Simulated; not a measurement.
**CH7BSn: a few dozen steps of dynamics**

What does CH7BSn do in its first 40 fs with a Langevin thermostat, with the temperature set to 500 K?

Method: r2SCAN/def2-SVP with D4 dispersion; program: unnamed code, Gaussian basis.

## Step 1: Structure used throughout

The geometry comes from an earlier relaxation with PBE0-D4 in a triple-zeta def2 set; it is a stationary point, not always the lowest conformer. Sn takes the def2 core potential; no spin-orbit term is included.

10 atoms, charge 0, spin multiplicity 1.

Atoms are counted from 1 here; the program's logs count them from 0.

Bond lengths: B1–Sn2 2.247 Å, B1–H4 1.195 Å, B1–H5 1.195 Å, Sn2–C3 2.146 Å, Sn2–H6 1.716 Å, Sn2–H7 1.717 Å, C3–H8 1.090 Å, C3–H9 1.090 Å, C3–H10 1.090 Å. Angles: Sn2–B1–H4 121.7°, Sn2–B1–H5 120.4°, H4–B1–H5 117.9°, B1–Sn2–C3 113.9°, B1–Sn2–H6 110.3°, B1–Sn2–H7 109.4°, C3–Sn2–H6 108.4°, C3–Sn2–H7 108.3°, H6–Sn2–H7 106.3°, Sn2–C3–H8 110.0°, Sn2–C3–H9 109.9°, Sn2–C3–H10 110.3°, H8–C3–H9 108.8°, H8–C3–H10 108.9°, H9–C3–H10 108.9°.

Coordinates:

```mol
CH7BSn
  3D, bonds by distance, orders not assigned

 10  9  0  0  0  0  0  0  0  0999 V2000
   -1.4589    0.5102   -1.3901 B   0  0
    0.3742    0.6679   -0.0994 Sn  0  0
    0.7217   -1.0555    1.1314 C   0  0
   -2.1209   -0.4846   -1.4222 H   0  0
   -1.7974    1.4290   -2.0745 H   0  0
    0.2696    2.0471    0.9164 H   0  0
    1.7533    0.9058   -1.0938 H   0  0
   -0.1191   -1.2054    1.8092 H   0  0
    0.8310   -1.9424    0.5066 H   0  0
    1.6299   -0.9233    1.7193 H   0  0
  1  2  8  0
  2  3  8  0
  1  4  8  0
  1  5  8  0
  2  6  8  0
  2  7  8  0
  3  8  8  0
  3  9  8  0
  3 10  8  0
M  END
```

## Step 2: The run

in.yaml

```yaml
crystal:
  periodic: [false, false, false]
  atoms:
    - {symbol: B, position_ang: [-1.458931, 0.510162, -1.390056]}
    - {symbol: Sn, position_ang: [0.374172, 0.667925, -0.099393]}
    - {symbol: C, position_ang: [0.721651, -1.055515, 1.131373]}
    - {symbol: H, position_ang: [-2.120915, -0.484598, -1.422163]}
    - {symbol: H, position_ang: [-1.797397, 1.429016, -2.074550]}
    - {symbol: H, position_ang: [0.269578, 2.047060, 0.916445]}
    - {symbol: H, position_ang: [1.753256, 0.905792, -1.093783]}
    - {symbol: H, position_ang: [-0.119143, -1.205376, 1.809189]}
    - {symbol: H, position_ang: [0.830969, -1.942403, 0.506603]}
    - {symbol: H, position_ang: [1.629859, -0.923263, 1.719337]}
basis:
  gaussian: {orbitals: def2-SVP}
hamiltonian: {xc: {name: r2SCAN}, dispersion: d4}
md: {timestep: 2 fs, n_steps: 20, ensemble: nvt_langevin, temperature: 500, initial_velocities: maxwell_boltzmann, friction: 0.01, seed: 707}
```

Run with:

```
$ dft run in.yaml --threads 2 --pin off --events-out ev --progress --plain --max-ram 4352MiB
```

What it wrote:

```text
Functional definition: r2SCAN
  name "r2SCAN"
  cite "Furness, Kaplan, Ning, Perdew & Sun, J. Phys. Chem. Lett. 11, 8208 (2020) doi:10.1021/acs.jpclett.0c02405"
  cite "Furness, Kaplan, Ning, Perdew & Sun, J. Phys. Chem. Lett. 11, 9248 (2020) doi:10.1021/acs.jpclett.0c03077"
  parent r2scan
  parameter k0 = 0.174
  parameter k1 = 0.065
  parameter a1 = 4.9479
  exchange = r2scan_x(k0 = k0, k1 = k1, a1 = a1)
  correlation = r2scan_c
1009 factors; their error is unknown
mean field evaluation 1: about -7650.1108 eV, gradient 4.9e1 eV
mean field evaluation 2: about -7643.4700 eV, gradient 6.5e1 eV
mean field evaluation 4: about -7656.4716 eV, gradient 2.3e0 eV
mean field evaluation 8: about -7656.4953 eV, gradient 4.4e-2 eV
mean field evaluation 16: about -7656.4733 eV, gradient 1.5e-5 eV
mean field -7656.47331495 eV, -281.3702045803 hartree, gradient 1.5e-5 eV, S^2 0.000000; 0 other end points of the search recorded, 0 dependent functions left out
the calculation of the forces begins
reference -7656.47332702 eV, -281.3702050238 hartree; 20, 20 occupied and 69, 69 virtual orbitals, 1009 factors
md step     0: t =     0.00 fs  T =   450.0 K  F+E_penalty+E_count = -7656.51270644 eV  E_kin = 0.581670 eV  (26 SCF iters)
these checks for a lower state are left out or cut short: starts, cluster_reference, orbital_swaps, neighbouring_geometries, increment
1009 factors; their error is unknown
mean field -7656.36785594 eV, -281.3663290335 hartree, gradient 2.0e-5 eV, S^2 0.000000; 0 other end points of the search recorded, 0 dependent functions left out
the calculation of the forces begins
reference -7656.36786809 eV, -281.3663294799 hartree; 20, 20 occupied and 69, 69 virtual orbitals, 1009 factors
md step     1: t =     2.00 fs  T =   335.6 K  F+E_penalty+E_count = -7656.40708223 eV  E_kin = 0.433833 eV  (27 SCF iters, 3 dispersion substeps)
these checks for a lower state are left out or cut short: starts, cluster_reference, orbital_swaps, neighbouring_geometries, increment
1009 factors; their error is unknown
mean field -7656.30343148 eV, -281.3639614782 hartree, gradient 1.5e-5 eV, S^2 0.000000; 0 other end points of the search recorded, 0 dependent functions left out
the calculation of the forces begins
reference -7656.30344364 eV, -281.3639619250 hartree; 20, 20 occupied and 69, 69 virtual orbitals, 1009 factors
md step     2: t =     4.00 fs  T =   275.1 K  F+E_penalty+E_count = -7656.34254948 eV  E_kin = 0.355581 eV  (27 SCF iters, 3 dispersion substeps)
these checks for a lower state are left out or cut short: starts, cluster_reference, orbital_swaps, neighbouring_geometries, increment
1009 factors; their error is unknown
mean field evaluation 32: about -7656.3261 eV, gradient 3.7e0 eV
mean field -7656.34696467 eV, -281.3655612932 hartree, gradient 1.5e-5 eV, S^2 0.000000; 0 other end points of the search recorded, 0 dependent functions left out
the calculation of the forces begins
reference -7656.34697679 eV, -281.3655617387 hartree; 20, 20 occupied and 69, 69 virtual orbitals, 1009 factors
md step     3: t =     6.00 fs  T =   299.3 K  F+E_penalty+E_count = -7656.38601247 eV  E_kin = 0.386939 eV  (27 SCF iters, 3 dispersion substeps)
these checks for a lower state are left out or cut short: starts, cluster_reference, orbital_swaps, neighbouring_geometries, increment
1009 factors; their error is unknown
mean field -7656.32357538 eV, -281.3647017526 hartree, gradient 1.4e-5 eV, S^2 0.000000; 0 other end points of the search recorded, 0 dependent functions left out
the calculation of the forces begins
reference -7656.32358747 eV, -281.3647021972 hartree; 20, 20 occupied and 69, 69 virtual orbitals, 1009 factors
md step     4: t =     8.00 fs  T =   315.4 K  F+E_penalty+E_count = -7656.36263176 eV  E_kin = 0.407708 eV  (27 SCF iters, 3 dispersion substeps)
these checks for a lower state are left out or cut short: starts, cluster_reference, orbital_swaps, neighbouring_geometries, increment
1009 factors; their error is unknown
mean field -7656.31475092 eV, -281.3643774599 hartree, gradient 1.5e-5 eV, S^2 0.000000; 0 other end points of the search recorded, 0 dependent functions left out
the calculation of the forces begins
reference -7656.31476303 eV, -281.3643779047 hartree; 20, 20 occupied and 69, 69 virtual orbitals, 1009 factors
md step     5: t =    10.00 fs  T =   307.0 K  F+E_penalty+E_count = -7656.35384462 eV  E_kin = 0.396849 eV  (27 SCF iters, 3 dispersion substeps)
these checks for a lower state are left out or cut short: starts, cluster_reference, orbital_swaps, neighbouring_geometries, increment
1009 factors; their error is unknown
mean field -7656.21574960 eV, -281.3607392282 hartree, gradient 1.5e-5 eV, S^2 0.000000; 0 other end points of the search recorded, 0 dependent functions left out
the calculation of the forces begins
reference -7656.21576173 eV, -281.3607396742 hartree; 20, 20 occupied and 69, 69 virtual orbitals, 1009 factors
md step     6: t =    12.00 fs  T =   246.4 K  F+E_penalty+E_count = -7656.25485505 eV  E_kin = 0.318553 eV  (27 SCF iters, 3 dispersion substeps)
these checks for a lower state are left out or cut short: starts, cluster_reference, orbital_swaps, neighbouring_geometries, increment
1009 factors; their error is unknown
mean field evaluation 64: about -7656.2317 eV, gradient 5.1e-4 eV
mean field -7656.23174449 eV, -281.3613270297 hartree, gradient 1.4e-5 eV, S^2 0.000000; 0 other end points of the search recorded, 0 dependent functions left out
the calculation of the forces begins
reference -7656.23175665 eV, -281.3613274765 hartree; 20, 20 occupied and 69, 69 virtual orbitals, 1009 factors
md step     7: t =    14.00 fs  T =   262.3 K  F+E_penalty+E_count = -7656.27080998 eV  E_kin = 0.339008 eV  (27 SCF iters, 3 dispersion substeps)
these checks for a lower state are left out or cut short: starts, cluster_reference, orbital_swaps, neighbouring_geometries, increment
1009 factors; their error is unknown
mean field -7656.23829940 eV, -281.3615679181 hartree, gradient 1.6e-5 eV, S^2 0.000000; 0 other end points of the search recorded, 0 dependent functions left out
the calculation of the forces begins
reference -7656.23831153 eV, -281.3615683640 hartree; 20, 20 occupied and 69, 69 virtual orbitals, 1009 factors
md step     8: t =    16.00 fs  T =   268.5 K  F+E_penalty+E_count = -7656.27729894 eV  E_kin = 0.347090 eV  (28 SCF iters, 3 dispersion substeps)
these checks for a lower state are left out or cut short: starts, cluster_reference, orbital_swaps, neighbouring_geometries, increment
1009 factors; their error is unknown
mean field -7656.18907490 eV, -281.3597589513 hartree, gradient 1.4e-5 eV, S^2 0.000000; 0 other end points of the search recorded, 0 dependent functions left out
the calculation of the forces begins
reference -7656.18908701 eV, -281.3597593962 hartree; 20, 20 occupied and 69, 69 virtual orbitals, 1009 factors
md step     9: t =    18.00 fs  T =   255.4 K  F+E_penalty+E_count = -7656.22799865 eV  E_kin = 0.330176 eV  (28 SCF iters, 3 dispersion substeps)
these checks for a lower state are left out or cut short: starts, cluster_reference, orbital_swaps, neighbouring_geometries, increment
1009 factors; their error is unknown
mean field -7656.28403356 eV, -281.3632486176 hartree, gradient 1.3e-5 eV, S^2 0.000000; 0 other end points of the search recorded, 0 dependent functions left out
the calculation of the forces begins
reference -7656.28404569 eV, -281.3632490634 hartree; 20, 20 occupied and 69, 69 virtual orbitals, 1009 factors
md step    10: t =    20.00 fs  T =   318.8 K  F+E_penalty+E_count = -7656.32294037 eV  E_kin = 0.412055 eV  (27 SCF iters, 3 dispersion substeps)
these checks for a lower state are left out or cut short: starts, cluster_reference, orbital_swaps, neighbouring_geometries, increment
1009 factors; their error is unknown
mean field -7656.17860204 eV, -281.3593740807 hartree, gradient 1.6e-5 eV, S^2 0.000000; 0 other end points of the search recorded, 0 dependent functions left out
the calculation of the forces begins
reference -7656.17861419 eV, -281.3593745271 hartree; 20, 20 occupied and 69, 69 virtual orbitals, 1009 factors
md step    11: t =    22.00 fs  T =   325.4 K  F+E_penalty+E_count = -7656.21759236 eV  E_kin = 0.420606 eV  (28 SCF iters, 3 dispersion substeps)
these checks for a lower state are left out or cut short: starts, cluster_reference, orbital_swaps, neighbouring_geometries, increment
1009 factors; their error is unknown
mean field evaluation 96: about -7656.2230 eV, gradient 2.8e-2 eV
mean field -7656.20280928 eV, -281.3602636806 hartree, gradient 1.3e-5 eV, S^2 0.000000; 0 other end points of the search recorded, 0 dependent functions left out
the calculation of the forces begins
reference -7656.20282140 eV, -281.3602641258 hartree; 20, 20 occupied and 69, 69 virtual orbitals, 1009 factors
md step    12: t =    24.00 fs  T =   394.3 K  F+E_penalty+E_count = -7656.24192049 eV  E_kin = 0.509686 eV  (27 SCF iters, 3 dispersion substeps)
these checks for a lower state are left out or cut short: starts, cluster_reference, orbital_swaps, neighbouring_geometries, increment
1009 factors; their error is unknown
mean field -7656.21360378 eV, -281.3606603709 hartree, gradient 1.4e-5 eV, S^2 0.000000; 0 other end points of the search recorded, 0 dependent functions left out
the calculation of the forces begins
reference -7656.21361584 eV, -281.3606608141 hartree; 20, 20 occupied and 69, 69 virtual orbitals, 1009 factors
md step    13: t =    26.00 fs  T =   433.5 K  F+E_penalty+E_count = -7656.25284872 eV  E_kin = 0.560373 eV  (27 SCF iters, 3 dispersion substeps)
these checks for a lower state are left out or cut short: starts, cluster_reference, orbital_swaps, neighbouring_geometries, increment
1009 factors; their error is unknown
mean field -7656.07546297 eV, -281.3555837897 hartree, gradient 1.4e-5 eV, S^2 0.000000; 0 other end points of the search recorded, 0 dependent functions left out
the calculation of the forces begins
reference -7656.07547498 eV, -281.3555842313 hartree; 20, 20 occupied and 69, 69 virtual orbitals, 1009 factors
md step    14: t =    28.00 fs  T =   338.1 K  F+E_penalty+E_count = -7656.11485249 eV  E_kin = 0.437061 eV  (28 SCF iters, 3 dispersion substeps)
these checks for a lower state are left out or cut short: starts, cluster_reference, orbital_swaps, neighbouring_geometries, increment
1009 factors; their error is unknown
mean field -7656.10886040 eV, -281.3568111226 hartree, gradient 9.8e-6 eV, S^2 0.000000; 0 other end points of the search recorded, 0 dependent functions left out
the calculation of the forces begins
reference -7656.10887238 eV, -281.3568115631 hartree; 20, 20 occupied and 69, 69 virtual orbitals, 1009 factors
md step    15: t =    30.00 fs  T =   321.5 K  F+E_penalty+E_count = -7656.14834261 eV  E_kin = 0.415518 eV  (27 SCF iters, 3 dispersion substeps)
these checks for a lower state are left out or cut short: starts, cluster_reference, orbital_swaps, neighbouring_geometries, increment
1009 factors; their error is unknown
mean field evaluation 128: about -7656.1478 eV, gradient 1.3e-5 eV
mean field -7656.14780034 eV, -281.3582421390 hartree, gradient 1.3e-5 eV, S^2 0.000000; 0 other end points of the search recorded, 0 dependent functions left out
the calculation of the forces begins
reference -7656.14781229 eV, -281.3582425784 hartree; 20, 20 occupied and 69, 69 virtual orbitals, 1009 factors
md step    16: t =    32.00 fs  T =   383.1 K  F+E_penalty+E_count = -7656.18730073 eV  E_kin = 0.495183 eV  (27 SCF iters, 3 dispersion substeps)
these checks for a lower state are left out or cut short: starts, cluster_reference, orbital_swaps, neighbouring_geometries, increment
1009 factors; their error is unknown
mean field -7656.26280260 eV, -281.3624683943 hartree, gradient 1.4e-5 eV, S^2 0.000000; 0 other end points of the search recorded, 0 dependent functions left out
the calculation of the forces begins
reference -7656.26281456 eV, -281.3624688338 hartree; 20, 20 occupied and 69, 69 virtual orbitals, 1009 factors
md step    17: t =    34.00 fs  T =   447.8 K  F+E_penalty+E_count = -7656.30228474 eV  E_kin = 0.578769 eV  (27 SCF iters, 3 dispersion substeps)
these checks for a lower state are left out or cut short: starts, cluster_reference, orbital_swaps, neighbouring_geometries, increment
1009 factors; their error is unknown
mean field -7656.18288745 eV, -281.3595315666 hartree, gradient 1.7e-5 eV, S^2 0.000000; 0 other end points of the search recorded, 0 dependent functions left out
the calculation of the forces begins
reference -7656.18289941 eV, -281.3595320061 hartree; 20, 20 occupied and 69, 69 virtual orbitals, 1009 factors
md step    18: t =    36.00 fs  T =   397.5 K  F+E_penalty+E_count = -7656.22236818 eV  E_kin = 0.513837 eV  (27 SCF iters, 5 dispersion substeps)
these checks for a lower state are left out or cut short: starts, cluster_reference, orbital_swaps, neighbouring_geometries, increment
1009 factors; their error is unknown
mean field -7656.08068627 eV, -281.3557757425 hartree, gradient 1.7e-5 eV, S^2 0.000000; 0 other end points of the search recorded, 0 dependent functions left out
the calculation of the forces begins
reference -7656.08069818 eV, -281.3557761802 hartree; 20, 20 occupied and 69, 69 virtual orbitals, 1009 factors
1009 factors; their error is unknown
mean field evaluation 160: about -7656.1035 eV, gradient 5.1e-2 eV
mean field -7656.08068627 eV, -281.3557757425 hartree, gradient 1.7e-5 eV, S^2 0.000000; 1 other end points of the search recorded, 0 dependent functions left out
the calculation of the forces begins
reference -7656.08069818 eV, -281.3557761802 hartree; 20, 20 occupied and 69, 69 virtual orbitals, 1009 factors
md step    19: t =    38.00 fs  T =   394.2 K  F+E_penalty+E_count = -7656.12016079 eV  E_kin = 0.509536 eV  (27 SCF iters, 5 dispersion substeps)
these checks for a lower state are left out or cut short: starts, cluster_reference, orbital_swaps, neighbouring_geometries, increment
1009 factors; their error is unknown
mean field -7656.12086185 eV, -281.3572521681 hartree, gradient 1.6e-5 eV, S^2 0.000000; 0 other end points of the search recorded, 0 dependent functions left out
the calculation of the forces begins
reference -7656.12087375 eV, -281.3572526051 hartree; 20, 20 occupied and 69, 69 virtual orbitals, 1009 factors
1009 factors; their error is unknown
mean field evaluation 192: about -7656.1209 eV, gradient 2.1e-4 eV
mean field -7656.12086185 eV, -281.3572521681 hartree, gradient 1.6e-5 eV, S^2 0.000000; 1 other end points of the search recorded, 0 dependent functions left out
the calculation of the forces begins
reference -7656.12087375 eV, -281.3572526051 hartree; 20, 20 occupied and 69, 69 virtual orbitals, 1009 factors
md step    20: t =    40.00 fs  T =   484.4 K  F+E_penalty+E_count = -7656.16034688 eV  E_kin = 0.626136 eV  (27 SCF iters, 5 dispersion substeps)
Total energy: -7656.16035878 eV, -281.3587036532 hartree
Atom 0 at    -1.388858     0.740443    -1.338720 Å, force    -1.420723    -0.329633    -0.636722 eV/Å
Atom 1 at     0.425468     0.680772    -0.148624 Å, force     0.952661    -0.028101     0.388236 eV/Å
Atom 2 at     0.614562    -1.168028     1.008288 Å, force    -0.557967     0.650407    -0.498480 eV/Å
Atom 3 at    -2.269674    -0.120437    -1.397383 Å, force     0.599288     0.078990     0.198937 eV/Å
Atom 4 at    -1.771305     1.745387    -1.865775 Å, force     0.204417     0.371867    -0.178470 eV/Å
Atom 5 at    -0.061915     1.846074     1.046151 Å, force     0.124309     0.013785     0.002799 eV/Å
Atom 6 at     1.929901     1.314519    -0.853627 Å, force    -0.642047    -0.368767     0.296492 eV/Å
Atom 7 at     0.455856    -0.848737     2.039695 Å, force     0.891912    -0.186095     0.438842 eV/Å
Atom 8 at    -0.246331    -1.789606     0.830293 Å, force    -0.979538    -0.292435    -0.535246 eV/Å
Atom 9 at     1.437440    -1.815643     0.726548 Å, force     0.827689     0.089983     0.523611 eV/Å
Dipole moment:    -0.014853    -0.157818    -0.046280 e Å
```

It took 54 s on 2 threads of Arm Neoverse V1, shared host.

## Step 3: The trajectory

Step by step, with energies from the first frame:

```tsv
time (fs)	T (K)	potential (meV)	B1–Sn2 (Å)
0.0	450	0.0	2.247
2.0	336	105.6	2.265
4.0	275	170.2	2.284
6.0	299	126.7	2.306
8.0	315	150.1	2.325
10.0	307	158.9	2.339
12.0	246	257.9	2.346
14.0	262	241.9	2.351
16.0	269	235.4	2.353
18.0	255	284.7	2.355
20.0	319	189.8	2.355
22.0	325	295.1	2.349
24.0	394	270.8	2.336
26.0	434	259.9	2.316
28.0	338	397.9	2.293
30.0	321	364.4	2.270
32.0	383	325.4	2.249
34.0	448	210.4	2.230
36.0	398	290.3	2.212
38.0	394	392.5	2.191
40.0	484	352.4	2.171
```

Positions (Å) and forces (eV/Å) at 40.0 fs:

```xyz
10

B    -1.389    0.740   -1.339   -1.421   -0.330   -0.637
Sn    0.425    0.681   -0.149    0.953   -0.028    0.388
C     0.615   -1.168    1.008   -0.558    0.650   -0.498
H    -2.270   -0.120   -1.397    0.599    0.079    0.199
H    -1.771    1.745   -1.866    0.204    0.372   -0.178
H    -0.062    1.846    1.046    0.124    0.014    0.003
H     1.930    1.315   -0.854   -0.642   -0.369    0.296
H     0.456   -0.849    2.040    0.892   -0.186    0.439
H    -0.246   -1.790    0.830   -0.980   -0.292   -0.535
H     1.437   -1.816    0.727    0.828    0.090    0.524
```

## Step 4: Outcome

| quantity | value |
| --- | --- |
| length | 20 steps of 2.0 fs |
| temperature, first and last frame | 450, 484 K |
| temperature, second half | mean 385 K, from 319 to 484 K |
| swing of the potential | 398 meV |
| range of B1–Sn2 | 2.171 to 2.355 Å |

From 450 K at the start the temperature swings between 246 and 484 K: with 10 atoms it has no steady value yet; starting near a minimum, about half of the kinetic energy flows into the potential. B1–Sn2 swings as far as any bond, by 0.18 Å; no bond breaks. A run of 40 fs gives no averages.
